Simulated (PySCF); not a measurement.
# Beryllium: the same states on changed settings

An exercise on one series of results from a longer session: the logs are not shown, and one member is left open.

Program: PySCF 2.14.0. Level of theory: unrestricted determinants in a Gaussian basis, no spin-orbit coupling in the energies. These are calculated values, not measurements, unless marked.

### The atom as given

```
Element                                   : beryllium (Z = 4)
Basis                                     : jorge-DZP-DKH (4s2p1d, 15 functions)
Hamiltonian                               : scalar relativity by spin-free X2C-1e
State 1                                   : Be(2+): 1s2, closed-shell 1S
State 2                                   : Be(3+): 1s1, 2S determinant
Methods                                   : UHF, M06-2X, PBE0, MP2, CCSD(T)
Core shells frozen in the correlated runs : valence: nothing (for Be(2+))
```

The outer shells:

Be2+ 1s2
```
1s [↑↓]
```

Be3+ 1s1
```
1s [↑ ]
```

The sound run (jorge-DZP-DKH, scalar relativity by spin-free X2C-1e, symmetry-adapted start, fine grid, valence correlation) gave:

| species | method | energy (hartree) |
| --- | --- | --- |
| Be(2+) | UHF | -13.61293 |
| Be(2+) | M06-2X | -13.66015 |
| Be(2+) | PBE0 | -13.63008 |
| Be(2+) | MP2 (valence) | -13.62555 |
| Be(2+) | CCSD(T) (valence) | -13.62731 |
| Be(3+) | UHF | -7.99554 |
| Be(3+) | M06-2X | -7.99027 |
| Be(3+) | PBE0 | -7.98483 |

One driver process ran all states and methods and kept the integrals in memory. Each run is shown as a PySCF script that sums up its settings (the driver passes frozen orbitals as a list and adds second-order terms of double hybrids); the logs are those of the runs themselves.

Set-up of the first run:

It was started by

```console
OMP_NUM_THREADS=1 python atomrun2.py TASK.json OUT
```

Input file input.py:

```python
from pyscf import gto, scf, dft, mp, cc
import basis_set_exchange as bse
mol = gto.M(atom="Be 0 0 0", charge=2, spin=0, symmetry="D2h",
            basis=gto.basis.parse(bse.get_basis("jorge-DZP-DKH", elements=["Be"], fmt="nwchem", header=False)),
            nucmod="G")
mf = scf.UHF(mol).sfx2c1e()
mf.irrep_nelec = {'Ag': (1, 1)}
mf.init_guess = "1e"
mf.max_cycle = 50
mf.kernel()
```

Among the steps run: Changed run, Be(2+), method by method; Changed run, Be(3+): the ladder of methods.

One table of the session follows, with a row left open; its other results are not shown here.

Ionisation energy of Be(2+):

| method | sound run (eV) |
| --- | --- |
| UHF | 152.86 |
| M06-2X | 154.29 |
| PBE0 | 153.62 |
| MP2 | ? |
| SCS-MP2 | 153.27 |
| CCSD | 153.25 |
| CCSD(T) | 153.25 |
| CCSDT | 153.25 |
| FCI | 153.25 |

Estimate the missing values for MP2.

**Answer.** sound run (eV): 153.20. In the column «sound run (eV)» it lies between UHF (152.86) and CCSD (153.25).

Run times: 14 of the runs behind this (PySCF) needed 0.02 to 0.05 s of wall time each (median 0.03 s), on one thread of Arm Neoverse V2. The hosts were shared with other jobs, which can slow a run. Work shared with other runs, such as the integrals, isn't counted.
